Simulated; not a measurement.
# NaF (Villiaumite): independent-particle optics, part 2 of 2

How does NaF (Villiaumite) absorb light if electrons and holes don't interact? The runs, in order: HSE06 for the gap; optics with PBE on 8×8×8; optics with r2SCAN on 8×8×8; optics with PBE and scissors to the HSE06 gap on 8×8×8.

Plane waves, PAW; no local fields, no excitons.

### 5 Optics, PBE + 2.18 eV scissors

The scissors of 2.179 eV comes from the difference of HSE06 and PBE direct gaps in separate runs.

input.yaml

```yaml
crystal:
  lattice:
    - [0.0, 2.2972417931, 2.2972417931]
    - [2.2972417931, 0.0, 2.2972417931]
    - [2.2972417931, 2.2972417931, 0.0]
  atoms:
    - { symbol: Na, position: [0.0, 0.0, 0.0] }
    - { symbol: F, position: [0.5, 0.5, 0.5] }
kpoints:
  mp_grid: { grid: [8, 8, 8] }
hamiltonian:
  xc: pbe
scf:
  occupations: { method: fixed }
output:
  optics:
    e_range: [0, 23]
    de: 0.05
    sigma: 0.1
    bands: { spectra_wanted_up_to: 23 }
    scissors: 2.179
```

Launch:

```sh
$ dft run input.yaml --threads 4 --pin off --max-ram 3686MiB --backend cpu --events-out ev --progress --plain --runs-dir out
```

Standard output:

```text
Warning: RAYON_NUM_THREADS=4 ignored (pool sized by the plan → 4); use --threads N
Engine: dft, aarch64-unknown-linux-gnu
Pseudopotentials: kind: paw
Pseudopotential: Na, paw, valence charge 9, recommended cutoff 420 eV (normal), Na.paw
Pseudopotential: F, paw, valence charge 7, recommended cutoff 420 eV (normal), F.paw
Functional definition: PBE
  parameter kappa = 0.804
  parameter beta = 0.06672455060314922
  exchange = pbe_x(kappa = kappa, mu = beta*pi^2/3)
  correlation = pbe_c(beta = beta)
Crystal: 2 atoms, lattice volume = 24.247 Å³
Basis set: ecut = 420 eV, 459 PW (Γ)
Bands: 12, of which v1, the nominal top of the filled ones, is band 8 counted from 1 (7 counted from 0)
Symmetry: 48 space group operations
Space group: Fm-3m (ITA 225), of the structure as read, at distance tolerance 2.9e-5 Å
k-points: 29 of 512
Non-local potential: Na, projectors of the file, l = 0: 3, l = 1: 2, l = 2: 1
Non-local potential: F, projectors of the file, l = 0: 2, l = 1: 2, l = 2: 1
PAW form: soft (Blöchl's): semilocal exchange-correlation on the pseudo side does not see the compensation charge
PAW one-centre angular grid: Na, 110 points (default); XC on 64 Gauss nodes
PAW one-centre angular grid: F, 110 points (default); XC on 64 Gauss nodes
Initial density: superposition of atomic densities (neutral atoms: chi_scale 0, normalization atom), corrected by the library's trained network
Initial wavefunctions: pseudopotential atomic-orbital guess
Functional: x = pbe(κ = 0.804, μ = 0.2195149727645171), c = pbe(β = 0.06672455060314922)
SCF iter   1: F=—  HF=-2297.413409 eV  |F-HF|=—  |Δ(HF+E_count)|=         —  Δρ=7.77e-4  dr2=9.50e-5  ethr=1.77e-3  ⟨swp⟩=4.7  Hψ=1700  notcnv=0  defer=54
preconditioner: auto → none  [insulator: Δε(μ)=6.450 eV  Ē_g=26.623 eV  n_scr=8 (ndim 8)  ℏωp=28.2 eV  f_vac=0.108  ε∞_Penn≈2.1]
SCF iter   2: F=—  HF=-2297.413090 eV  |F-HF|=—  |Δ(HF+E_count)|=   3.18e-4  Δρ=1.08e-3  dr2=1.59e-4  ethr=5.94e-7  ⟨swp⟩=2.2  Hψ=885  notcnv=0  defer=56
SCF iter   3: F=—  HF=-2297.413059 eV  |F-HF|=—  |Δ(HF+E_count)|=   3.09e-5  Δρ=3.67e-4  dr2=1.59e-5  ethr=5.94e-7  ⟨swp⟩=2.0  Hψ=442  notcnv=0  defer=51
SCF iter   4: F=—  HF=-2297.413072 eV  |F-HF|=—  |Δ(HF+E_count)|=   1.25e-5  Δρ=5.33e-5  dr2=2.69e-7  ethr=9.93e-8  ⟨swp⟩=2.3  Hψ=479  notcnv=0  defer=28
SCF iter   5: F=—  HF=-2297.413079 eV  |F-HF|=—  |Δ(HF+E_count)|=   7.06e-6  Δρ=3.78e-5  dr2=2.34e-7  ethr=1.68e-9  ⟨swp⟩=2.0  Hψ=550  notcnv=0
SCF iter   6: F=—  HF=-2297.413079 eV  |F-HF|=—  |Δ(HF+E_count)|=   4.55e-8  Δρ=2.19e-5  dr2=7.86e-8  ethr=1.46e-9  ⟨swp⟩=1.0  Hψ=348  notcnv=0
SCF iter   7: F=—  HF=-2297.413079 eV  |F-HF|=—  |Δ(HF+E_count)|=   2.00e-8  Δρ=8.28e-6  dr2=1.15e-8  ethr=4.91e-10  ⟨swp⟩=2.0  Hψ=400  notcnv=0
SCF iter   8: F=—  HF=-2297.413079 eV  |F-HF|=—  |Δ(HF+E_count)|=   3.13e-9  Δρ=2.86e-6  dr2=1.39e-9  ethr=7.20e-11  ⟨swp⟩=2.1  Hψ=414  notcnv=0
SCF iter   9: F=—  HF=-2297.413079 eV  |F-HF|=—  |Δ(HF+E_count)|=  3.86e-10  Δρ=8.42e-7  dr2=1.20e-10  ethr=8.70e-12  ⟨swp⟩=2.2  Hψ=431  notcnv=0
SCF iter  10: F=-2297.413079 eV  HF=-2297.413079 eV  |F-HF|=0.00e0  |Δ(HF+E_count)|=  3.91e-11  Δρ=2.05e-8  dr2=7.30e-14  ethr=1.00e-12  ⟨swp⟩=2.9  Hψ=1350  notcnv=0
SCF 1 converged in 10 iterations: F = -2297.413079 eV  dr2 = 7.30e-14
NSCF: frozen V_eff on 29 k-points
Optics k sum: 0 of 29 k-points
[...]
output.optics: what the bands over the 20 summed would add to eps1, eps2 and the energy-loss function is held between a lower and an upper bound (7 Lanczos steps). eps1, eps2 and their loss function (loss_summed_bands) are given on every row as the summed bands alone make them. Along an axis, on a row where the two bounds hold the loss function to about 1 % of the greater of itself and 0.5 % of |1/eps|, its cell (loss_completed) is given, with the completed eps1 and eps2 that it is formed of (a cell that is left empty reads nan in the table and null in the record). The two bounds hold it so along every axis on all 461 rows up to 23.000 eV. The run works to bound the rows up to 23.000 eV and no higher ones: a peak of the loss function over that energy may be left empty with no warning. To have the run work for it, set output.optics.bands.spectra_wanted_up_to to a higher energy. perfect_screening_sum, loss_f_sum_n_eff and, beside carriers, perfect_screening_limit are those of loss_summed_bands: over the bounded function the two sums would run over rows that are not all bounded, and lack what the bands left out lay past the top of the energy grid. Bounded is said of the bands left out alone, which are those that the basis at basis.ecutwfc holds: it says nothing of that cutoff, of the k-point mesh, of what the sum inside its cells errs by (eps2_relative_error), of the factors of all_electron_strengths, nor of how far the SCF is converged. The bands left out are taken at the k-points, and what their mean over the points' cells stands off that by is in neither bound: the run's estimate of it, which the test of a row counts in, is 0.06 % of |eps| at the most among the values given; where the mean stood off by over 0.5 % the points' spread read 0.1 to 3 times that
SCF converged after 10 iterations
Free energy (F): -2297.413079 eV
Harris-Foulkes:  -2297.413079 eV  (|F-HF|=0.00e0)
Internal energy: -2297.413079 eV  (E = F + TS)
E sigma→0 (E₀):  -2297.413079 eV
Fermi energy:    1.216905 eV
--- Per-component energies (eV) ---
  E_band       = -229.973694
  E_kinetic    = 329.565731
  E_local      = -1676.914175  (includes V_loc(G=0)·N_el)
  E_nonlocal   = 188.787648
  E_hartree    = 594.302310
  E_xc         = -120.293505
  E_vxc        = -154.315143  (∫ρ·V_xc dr)
  E_paw        = -463.679313  (= ΣΔE_a)
  E_vpaw       = -105.704495  (= ΣTr[D̂ρ^β])
  E_aug_tail   = 0.002128  (compensation charges beyond the density's cutoff)
  E_ewald      = -1149.183904
  E_smearing   = -0.000000  (= −TS)
  E_closure    = -0.000000  (closes the sum)
  Σ components = -2297.413079   (vs F -2297.413079, Δ=0.00e0)
--- Band table (eV; the first three rows and the last of 29) ---
  k-point 0: bands = ["-45.7952", "-17.9880", "-17.6552", "-17.6552", "-17.6552", "1.2169", "1.2169", "1.2169", "7.6726", "20.3886", "20.3886", "20.3886"]
  k-point 1: bands = ["-45.7930", "-18.1725", "-17.6571", "-17.6571", "-17.4508", "0.9122", "1.1758", "1.1758", "8.2270", "18.6428", "20.6367", "20.6367"]
  k-point 2: bands = ["-45.7878", "-18.4038", "-17.6616", "-17.6616", "-17.1708", "0.2932", "1.0809", "1.0809", "9.5625", "16.5492", "21.1913", "21.1913"]
  k-point 28: bands = ["-45.7757", "-18.1921", "-17.7601", "-17.7601", "-17.2125", "0.3170", "0.3170", "0.6246", "14.6149", "14.6149", "16.7297", "18.3943"]
```

It took 2.3 s on 4 threads of Arm Neoverse V1, shared host; peak memory 0.52 GiB.

From the head of optics.tsv:

```
# eps_inf(xx yy zz) = 1.803195 1.803195 1.803195
# eps_inf_bands = all
# eps_inf_summed_bands(xx yy zz) = 1.724072 1.724072 1.724072
# eps_inf_completed(xx yy zz) = 1.803195 1.803195 1.803195
# eps2_relative_error = 0.0011
# eps_inf_relative_error = 0.0043
# f_sum_n_eff(xx yy zz) = 5.996597 5.996597 5.996597 of n_electrons = 16.000000
# n_bands = 20
# n_bands_set_by = photon_energy
# valid_up_to_ev = 34.839998
# least_direct_gap_ev = 6.455649e0 at k(fractional) = 0.000000 0.000000 0.000000, k_point = 0, channel = 0, bands = 7 8 (counted from 0)
```

The dielectric function from optics.tsv (isotropic), one row in 10 (narrow peaks fall between the rows):

```tsv
E (eV)	ε₂ xx	ε₁ xx
8.40	0.00	2.23
8.90	0.34	2.43
9.40	0.52	2.30
9.90	0.62	2.20
10.40	0.68	2.12
10.90	0.72	2.06
11.40	0.76	2.02
11.90	0.79	1.98
12.40	0.84	1.96
12.90	0.93	1.96
13.40	1.21	1.87
13.90	1.05	1.52
14.40	0.86	1.50
14.90	0.73	1.59
15.40	0.67	1.93
15.90	1.27	2.79
16.40	1.87	0.82
16.90	1.14	0.70
17.40	0.88	0.88
17.90	0.79	1.01
18.40	0.80	1.13
18.90	0.86	1.05
19.40	0.78	1.03
19.90	0.72	1.08
20.40	0.73	1.13
20.90	0.73	1.21
21.40	0.98	1.49
21.90	1.13	1.01
22.40	1.25	0.86
22.90	1.29	0.15
```

The columns hold the bands summed alone, whose ε₁ at zero energy is 1.72, below the completed ε∞ of 1.80.

Tallest peaks of ε₂: 2.9 at 16.15 eV, 1.2 at 21.60 eV, 1.5 at 22.80 eV.

### 6 The levels side by side

```csv
level,mesh,least direct gap on the mesh (eV),ε∞,tallest peak of ε₂,time
PBE,8×8×8,6.46,1.92,2.8 at 13.95 eV,2.4 s
r2SCAN,8×8×8,7.28,1.83,2.6 at 14.80 eV,3.5 s
PBE + 2.18 eV scissors,8×8×8,8.63,1.80,2.9 at 16.15 eV,2.3 s
```

### 7 Summary of results

This closing draws on all 2 parts.

| quantity | value |
| --- | --- |
| ε∞, PBE | 1.92 |
| ε∞, r2SCAN | 1.83 |
| ε∞, PBE + 2.18 eV scissors | 1.80 |
| tallest peak of ε₂, PBE | 2.8 at 13.95 eV |
| tallest peak of ε₂, r2SCAN | 2.6 at 14.80 eV |
| tallest peak of ε₂, PBE + 2.18 eV scissors | 2.9 at 16.15 eV |
| HSE06 direct gap | 8.63 eV |

In words: From PBE to PBE + 2.18 eV scissors the direct gap grows from 6.46 to 8.63 eV, and ε∞ goes from 1.92 to 1.80: a wider gap screens less. Local fields and excitons are left out: both change ε∞, and without excitons the onset lacks its lines.
